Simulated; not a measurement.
# SO2: from bands to localised orbitals

Aim: build maximally localised Wannier functions for SO2 from several sets of trial orbitals, and check spreads and centres, and how well the models interpolate the bands. Plan: PBE, anion s p, 4×4×4; PBE, anion s p, 2×4×4; PBE, anion s p, 4×6×6; PBE, anion p, 4×4×4; PBE, all s p, disentangled, 4×4×4; r2SCAN, anion s p, 4×4×4; r2SCAN, all s p, disentangled, 4×4×4; r2SCAN, anion p, 4×4×4 (level, trial orbitals, Wannier mesh).

Program: an electronic-structure code. Level of theory: plane waves, PAW. These are calculated values, not measurements.

3 further runs of the same task are left out: 3 that didn't finish.

### 1 The starting structure

The structure is orthorhombic, space group Aea2 (No. 41). Conventional cell: a = 5.855 Å, b = 5.790 Å, c = 5.991 Å, α = 90.00°, β = 90.00°, γ = 90.00°. Around S (site symmetry 2) lie 2 O at 1.44 Å. O (site symmetry 1) has 1 S at 1.44 Å as nearest neighbours.

Coordinates:

```
CELL_PARAMETERS angstrom
5.85524 0.00000 0.00000
0.00000 2.89487 2.99546
0.00000 -2.89487 2.99546
ATOMIC_POSITIONS crystal
S 0.00000 0.99390 0.99390
S 0.50000 0.49390 0.49390
O 0.14384 0.27501 0.96709
O 0.85616 0.96709 0.27501
O 0.35616 0.77501 0.46709
O 0.64384 0.46709 0.77501
```

The cell was relaxed beforehand with r2SCAN+rVV10; those runs aren't shown.

### 2 PBE, anion s p, 4×4×4

Input file input.yaml:

```yaml
crystal:
  lattice:
    - [5.8552370776, 0.0, 0.0]
    - [0.0, 2.8948743535, 2.9954586826]
    - [0.0, -2.8948743535, 2.9954586826]
  atoms:
    - { symbol: S, position: [0.0, -0.006099607, -0.006099607] }
    - { symbol: S, position: [0.5, 0.493900393, 0.493900393] }
    - { symbol: O, position: [0.1438428396, 0.2750052196, 0.9670943875] }
    - { symbol: O, position: [0.8561571604, 0.9670943875, 0.2750052196] }
    - { symbol: O, position: [0.3561571604, 0.7750052196, 0.4670943875] }
    - { symbol: O, position: [0.6438428396, 0.4670943875, 0.7750052196] }
kpoints:
  mp_grid: { grid: [4, 6, 6] }
  band_path:
    path:
      - [[0.0, 0.0, 0.0], [0.0, 0.5, 0.5], [0.0, 0.5165075839755, 0.4834924160245]]
      - [[0.0, 0.4834924160245, -0.4834924160245], [0.0, 0.0, 0.0], [0.5, 0.0, 0.0], [0.5, 0.4834924160245, -0.4834924160245]]
      - [[0.5, 0.5165075839755, 0.4834924160245], [0.5, 0.5, 0.5], [0.0, 0.5, 0.5]]
      - [[0.0, 0.0, 0.0], [0.0, 0.5, -4.408409594318e-17], [0.5, 0.5, -4.408409594318e-17], [0.5, 0.0, 0.0], [0.5, 0.5, 0.5]]
    npoints: 10
hamiltonian:
  xc: pbe
scf:
  occupations: { method: fixed }
  n_extra_bands: 6
output:
  forces: false
  stress: false
  eigenvalues: true
  wannier:
    kmesh: [4, 4, 4]
    projections: [{ species: O, l: s, shell: 2 }, { species: O, l: p, shell: 2 }]
    minimise: true
    write_hr: true
    conv_tol: 1.0e-08
    max_iter: 3000
```

Launch:

```
> dft run input.yaml --threads 4 --pin off --max-ram 5529MiB --backend cpu --events-out ev --progress --plain --runs-dir out
```

The log of the run:

```text
Warning: RAYON_NUM_THREADS=4 ignored (pool sized by the plan → 4); use --threads N
scf.n_extra_bands = 6 over 18 filled bands (N_el = 36.0): the run solves 24 bands
Engine: dft, x86_64-unknown-linux-gnu
Pseudopotentials: kind: paw
Pseudopotential: S, paw, valence charge 6, recommended cutoff 420 eV (normal), S.paw
Pseudopotential: O, paw, valence charge 6, recommended cutoff 420 eV (normal), O.paw
Functional definition: PBE
  parameter kappa = 0.804
  parameter beta = 0.06672455060314922
  exchange = pbe_x(kappa = kappa, mu = beta*pi^2/3)
  correlation = pbe_c(beta = beta)
Crystal: 6 atoms, lattice volume = 101.547 Å³
Basis set: ecut = 420 eV, 1957 PW (Γ)
Bands: 24, of which v1, the nominal top of the filled ones, is band 18 counted from 1 (17 counted from 0)
Symmetry: 4 space group operations
Space group: Aea2 (ITA 41), of the structure as read, at distance tolerance 4.7e-5 Å
k-points: 39 of 144 (time reversal used)
Non-local potential: S, projectors of the file, l = 0: 2, l = 1: 2, l = 2: 2
Non-local potential: O, projectors of the file, l = 0: 2, l = 1: 2, l = 2: 1
PAW form: soft (Blöchl's): semilocal exchange-correlation on the pseudo side does not see the compensation charge
PAW one-centre angular grid: S, 110 points (default); XC on 64 Gauss nodes
PAW one-centre angular grid: O, 110 points (default); XC on 64 Gauss nodes
Initial density: superposition of atomic densities (neutral atoms: chi_scale 0, normalization atom), corrected by the library's trained network
Initial wavefunctions: pseudopotential atomic-orbital guess
Functional: x = pbe(κ = 0.804, μ = 0.2195149727645171), c = pbe(β = 0.06672455060314922)
SCF iter   1: F=—  HF=-4069.989296 eV  |F-HF|=—  |Δ(HF+E_count)|=         —  Δρ=5.58e-3  dr2=2.09e-2  ethr=1.77e-3  ⟨swp⟩=4.0  Hψ=4321  notcnv=0  defer=156
preconditioner: auto → Resta (q_TF=auto, 2.295 Å⁻¹)  ε∞=3.5  [insulator: Δε(μ)=2.531 eV  Ē_g=13.960 eV  n_scr=20 (ndim 8)  ℏωp=22.1 eV  f_vac=0.117  ε∞_Penn≈3.5]
SCF iter   2: F=—  HF=-4069.980133 eV  |F-HF|=—  |Δ(HF+E_count)|=   9.16e-3  Δρ=2.92e-3  dr2=4.33e-3  ethr=5.80e-5  ⟨swp⟩=2.1  Hψ=1756  notcnv=0  defer=156
SCF iter   3: F=—  HF=-4069.981606 eV  |F-HF|=—  |Δ(HF+E_count)|=   1.47e-3  Δρ=1.22e-3  dr2=8.99e-4  ethr=1.20e-5  ⟨swp⟩=2.3  Hψ=1488  notcnv=0  defer=156
SCF iter   4: F=—  HF=-4069.982283 eV  |F-HF|=—  |Δ(HF+E_count)|=   6.77e-4  Δρ=2.34e-4  dr2=3.74e-5  ethr=2.50e-6  ⟨swp⟩=2.0  Hψ=1476  notcnv=0  defer=156
SCF iter   5: F=—  HF=-4069.982322 eV  |F-HF|=—  |Δ(HF+E_count)|=   3.92e-5  Δρ=5.55e-5  dr2=2.99e-6  ethr=1.04e-7  ⟨swp⟩=2.0  Hψ=1359  notcnv=0  defer=132
SCF iter   6: F=—  HF=-4069.982323 eV  |F-HF|=—  |Δ(HF+E_count)|=   1.48e-6  Δρ=1.40e-5  dr2=1.99e-7  ethr=8.30e-9  ⟨swp⟩=2.0  Hψ=1410  notcnv=0  defer=146
SCF iter   7: F=-4069.982324 eV  HF=-4069.982324 eV  |F-HF|=9.47e-9  |Δ(HF+E_count)|=   2.29e-7  Δρ=2.14e-6  dr2=6.08e-9  ethr=2.78e-10  ⟨swp⟩=8.4  Hψ=3459  notcnv=0
SCF 1 converged in 7 iterations: F = -4069.982324 eV  dr2 = 6.08e-9
NSCF: frozen V_eff on 114 k-points
NSCF: frozen V_eff on 24 k-points
the Wannier pass solved 24 of the 64 points of its mesh, and has the states at the others by symmetry: states obtained by the crystal's operations at points that were solved too leave a residual of 2.49e-13 eV (read by the count's bands and the next), within 1.11e-5 eV
SCF converged after 7 iterations
Free energy (F): -4069.982324 eV
Harris-Foulkes:  -4069.982324 eV  (|F-HF|=9.47e-9)
Internal energy: -4069.982324 eV  (E = F + TS)
E sigma→0 (E₀):  -4069.982324 eV
Fermi energy:    0.801100 eV
--- Per-component energies (eV) ---
  E_band       = -241.574051
  E_kinetic    = 917.438313
  E_local      = -2333.393148  (includes V_loc(G=0)·N_el)
  E_nonlocal   = 250.858045
  E_hartree    = 811.712373
  E_xc         = -485.155051
  E_vxc        = -545.647544  (∫ρ·V_xc dr)
  E_paw        = -1833.703287  (= ΣΔE_a)
  E_vpaw       = -154.264994  (= ΣTr[D̂ρ^β])
  E_aug_tail   = 0.009628  (compensation charges beyond the density's cutoff)
  E_ewald      = -1397.749195
  E_smearing   = -0.000000  (= −TS)
  E_closure    = -0.000000  (closes the sum)
  Σ components = -4069.982324   (vs F -4069.982324, Δ=0.00e0)
--- Band table (eV; the first three rows and the last of 39) ---
  k-point 0: bands = ["-20.8571", "-20.5934", "-18.2135", "-18.1271", "-7.8053", "-7.1404", "-4.6835", "-4.4621", "-4.0600", "-3.8916", "-3.7041", "-3.4384", "-1.8127", "-0.8755", "-0.6502", "-0.4860", "-0.3845", "0.0628", "3.3386", "3.7745", "7.9110", "8.7840", "9.7097", "10.6880"]
  k-point 1: bands = ["-20.8311", "-20.6016", "-18.2112", "-18.1375", "-7.8463", "-7.2979", "-4.6277", "-4.4523", "-4.1282", "-4.0291", "-3.5998", "-3.3673", "-1.6704", "-0.9145", "-0.6622", "-0.5582", "-0.2109", "0.1014", "3.4578", "3.7978", "7.9788", "8.8227", "9.5273", "10.3801"]
  k-point 2: bands = ["-20.7653", "-20.6315", "-18.2032", "-18.1619", "-7.9002", "-7.6095", "-4.5485", "-4.4587", "-4.1830", "-4.1550", "-3.4753", "-3.3255", "-1.4098", "-1.0325", "-0.6719", "-0.6032", "0.0395", "0.1746", "3.7497", "3.8960", "8.1987", "8.9457", "9.0661", "9.8074"]
  k-point 38: bands = ["-20.6500", "-20.6500", "-18.2046", "-18.2046", "-8.1141", "-8.1141", "-4.6796", "-4.6796", "-3.9571", "-3.9571", "-3.5396", "-3.5396", "-1.2155", "-1.2155", "-0.4779", "-0.4779", "0.6395", "0.6395", "4.2828", "4.2828", "8.3090", "8.3090", "8.9177", "8.9177"]
Wannier search: line search 1 of at most 3000: gauge-dependent spread (as the search counts it) 2.7600423 Å², largest recent change 1.3e0 Å² and fall left 5.2e-2 Å² against conv_tol 1.0e-8 Å², 0 stops escaped
```

Run time: 2.7 s. Hardware: 4 threads of Intel Xeon 6975P-C (Granite Rapids), shared host; peak memory 0.46 GiB.

wannier.win, as written (k points left out):

```
! dft wannier90 interface
! projections by site (counted from 0) and shell: 2 2S, 3 2S, 4 2S, 5 2S, 2 2P, 3 2P, 4 2P, 5 2P
! states of the run's bands (counted from 1): 1-6, combinations of 7-18
! their least projectability: 0.5607
num_bands = 16
num_wann  = 16
num_iter  = 2000
conv_tol = 1e-8
conv_window = 5
guiding_centres = true
write_hr = true

begin unit_cell_cart
Ang
  5.8552370776  0.0  0.0
  0.0  2.8948743535  2.9954586826
  0.0  -2.8948743535  2.9954586826
end unit_cell_cart

begin atoms_frac
S  0.0  -0.006099607  -0.006099607
S  0.5  0.493900393  0.493900393
O  0.1438428396  0.2750052196  0.9670943875
O  0.8561571604  0.9670943875  0.2750052196
O  0.3561571604  0.7750052196  0.4670943875
O  0.6438428396  0.4670943875  0.7750052196
end atoms_frac

mp_grid = 4 4 4
```

wannier.win names the bands that the functions span: 1-6, combinations of 7-18 (counted from 1; 18 are filled). Combinations are drawn from entangled bands, so such a model needn't follow any one band.

The head of wannier.spreads.toml:

```toml
omega_i_ang2 = 11.67073278204964
omega_d_ang2 = 0.0071123351599763395
omega_od_ang2 = 1.9265430862212451
omega_total_ang2 = 13.604388203430862
least_projectability = 0.5606579427056374
b_vectors_match_mmn = true
n_iter = 27
converged = true
rejected_fitted_steps = 0
```

The functions (centres in Å, on-site energies from the top of the filled bands):

```
 n      x       y      z  spread (Å²)  on-site (eV)  nearest atoms  distance (Å)
 1  0.994  -1.841  3.548        0.795        -7.561             O3          0.28
 2  4.861   1.841  3.548        0.795        -7.561             O4          0.28
 3  1.934   1.054  3.548        0.795        -7.561             O5          0.28
 4  3.922  -1.054  3.548        0.795        -7.561             O6          0.28
 5  0.464  -2.274  3.228        0.856       -10.841             O3          0.68
 6  0.499  -2.086  3.792        0.900        -7.456             O3          0.36
 7  0.806  -2.436  3.642        0.850        -7.327             O3          0.44
 8  5.391   2.274  3.228        0.856       -10.841             O4          0.68
 9  5.356   2.086  3.792        0.900        -7.456             O4          0.36
10  5.049   2.436  3.642        0.850        -7.327             O4          0.44
11  2.463   0.621  3.228        0.856       -10.841             O5          0.68
12  2.429   0.809  3.792        0.900        -7.456             O5          0.36
13  2.121   0.459  3.642        0.850        -7.327             O5          0.44
14  3.392  -0.621  3.228        0.856       -10.841             O6          0.68
15  3.427  -0.809  3.792        0.900        -7.456             O6          0.36
16  3.734  -0.459  3.642        0.850        -7.327             O6          0.44
```

The largest hoppings ⟨m, 0|H|n, R⟩, one of each Hermitian pair (signs follow the phases of the functions):

```
 m   n      R  distance (Å)  t (eV)
11  13  0 0 0          0.56  -4.690
 5   7  0 0 0          0.56  -4.690
 8  10  0 0 0          0.56   4.690
14  16  0 0 0          0.56   4.690
 3  12  0 0 0          0.60  -4.426
 1   6  0 0 0          0.60   4.426
 2   9  0 0 0          0.60  -4.426
 4  15  0 0 0          0.60   4.426
```

Interpolated bands at the corners of the path, eV from the top of the filled bands (the lowest 8 left out):

```
point     e9    e10    e11    e12    e13    e14    e15    e16
    Γ  -4.51  -4.24  -4.06  -2.61  -2.54  -1.68  -1.45  -1.19
    Y  -4.76  -4.73  -4.25  -3.98  -2.57  -1.48  -1.37  -1.02
  C_0  -4.77  -4.72  -4.26  -3.97  -2.57  -1.48  -1.37  -1.02
  Σ_0  -4.77  -4.72  -4.26  -3.97  -2.57  -1.48  -1.37  -1.02
    Γ  -4.51  -4.24  -4.06  -2.61  -2.54  -1.68  -1.45  -1.19
    Z  -4.66  -4.66  -2.99  -2.99  -2.13  -2.13  -1.58  -1.58
  A_0  -4.76  -4.76  -4.25  -4.25  -2.01  -2.01  -1.28  -1.28
  E_0  -4.76  -4.76  -4.25  -4.25  -2.01  -2.01  -1.28  -1.28
    T  -4.76  -4.76  -4.25  -4.25  -2.02  -2.02  -1.28  -1.28
    Y  -4.76  -4.73  -4.25  -3.98  -2.57  -1.48  -1.37  -1.02
    Γ  -4.51  -4.24  -4.06  -2.61  -2.54  -1.68  -1.45  -1.19
    S  -4.97  -4.97  -3.86  -3.86  -2.00  -2.00  -1.44  -1.44
    R  -4.44  -4.44  -3.76  -3.76  -2.01  -2.01  -1.35  -1.35
    Z  -4.66  -4.66  -2.99  -2.99  -2.13  -2.13  -1.58  -1.58
    T  -4.76  -4.76  -4.25  -4.25  -2.02  -2.02  -1.28  -1.28
```

Along the path each interpolated band stays within 0.01, 0.01, 0.00, 0.01, 0.01, 0.02, 0.25, 0.25, 0.19, 0.26, 0.98, 1.01 and so on, 0.16 at most for the rest, eV of the nearest computed level, from the lowest band up.

Misses of an eV or more mean that the model does not follow those bands.

### 3 PBE, anion s p, 2×4×4

input.yaml, as its differences from that of step 2:

```diff
@@ -31,3 +31,3 @@
   wannier:
-    kmesh: [4, 4, 4]
+    kmesh: [2, 4, 4]
     projections: [{ species: O, l: s, shell: 2 }, { species: O, l: p, shell: 2 }]
```

Launch:

```
> dft run input.yaml --threads 4 --pin off --max-ram 5529MiB --backend cpu --events-out ev --progress --plain --runs-dir out
```

The log of the run (excerpt; [...] marks lines left out):

```text
Warning: RAYON_NUM_THREADS=4 ignored (pool sized by the plan → 4); use --threads N
scf.n_extra_bands = 6 over 18 filled bands (N_el = 36.0): the run solves 24 bands
[...]
[... 4 set-up lines as earlier in the session ...]
[...]
Crystal: 6 atoms, lattice volume = 101.547 Å³
[...]
SCF converged after 7 iterations
Free energy (F): -4069.982324 eV
[...]
E sigma→0 (E₀):  -4069.982324 eV
Fermi energy:    0.801100 eV
[...]
--- Band table (eV; the first three rows and the last of 39) ---
[... band rows left out ...]
[...]
Wannier search: line search 1 of at most 3000: gauge-dependent spread (as the search counts it) 2.7487694 Å², largest recent change 1.2e0 Å² and fall left 7.3e-2 Å² against conv_tol 1.0e-8 Å², 0 stops escaped
```

It took 2.5 s on 4 threads of Intel Xeon 6975P-C (Granite Rapids), shared host; peak memory 0.45 GiB.

wannier.win names the bands that the functions span: 1-6, combinations of 7-18 (counted from 1; 18 are filled). Combinations are drawn from entangled bands, so such a model needn't follow any one band.

The head of wannier.spreads.toml:

```toml
omega_i_ang2 = 11.323324644976367
omega_d_ang2 = 0.00634284029150298
omega_od_ang2 = 1.929369385965563
omega_total_ang2 = 13.259036871233432
least_projectability = 0.5606579427056374
b_vectors_match_mmn = true
n_iter = 28
converged = true
rejected_fitted_steps = 0
```

The functions (centres in Å, on-site energies from the top of the filled bands):

```
 n      x       y      z  spread (Å²)  on-site (eV)  nearest atoms  distance (Å)
 1  0.999  -1.842  3.549        0.766        -7.524             O3          0.28
 2  4.856   1.842  3.549        0.766        -7.524             O4          0.28
 3  1.929   1.053  3.549        0.766        -7.524             O5          0.28
 4  3.926  -1.053  3.549        0.766        -7.524             O6          0.28
 5  0.457  -2.265  3.231        0.837       -10.840             O3          0.68
 6  0.508  -2.090  3.804        0.880        -7.497             O3          0.36
 7  0.812  -2.439  3.631        0.832        -7.314             O3          0.45
 8  5.398   2.265  3.231        0.837       -10.840             O4          0.68
 9  5.348   2.090  3.804        0.880        -7.497             O4          0.36
10  5.043   2.439  3.631        0.832        -7.314             O4          0.45
11  2.471   0.630  3.231        0.837       -10.840             O5          0.68
12  2.420   0.805  3.804        0.880        -7.497             O5          0.36
13  2.115   0.456  3.631        0.832        -7.314             O5          0.45
14  3.385  -0.630  3.231        0.837       -10.840             O6          0.68
15  3.435  -0.805  3.804        0.880        -7.497             O6          0.36
16  3.740  -0.456  3.631        0.832        -7.314             O6          0.45
```

Along the path each interpolated band stays within 0.01, 0.01, 0.01, 0.01, 0.02, 0.01, 0.25, 0.27, 0.19, 0.26, 0.98, 1.01 and so on, 0.16 at most for the rest, eV of the nearest computed level, from the lowest band up.

Misses of an eV or more mean that the model does not follow those bands.

(Continued in part 2 of 4.)
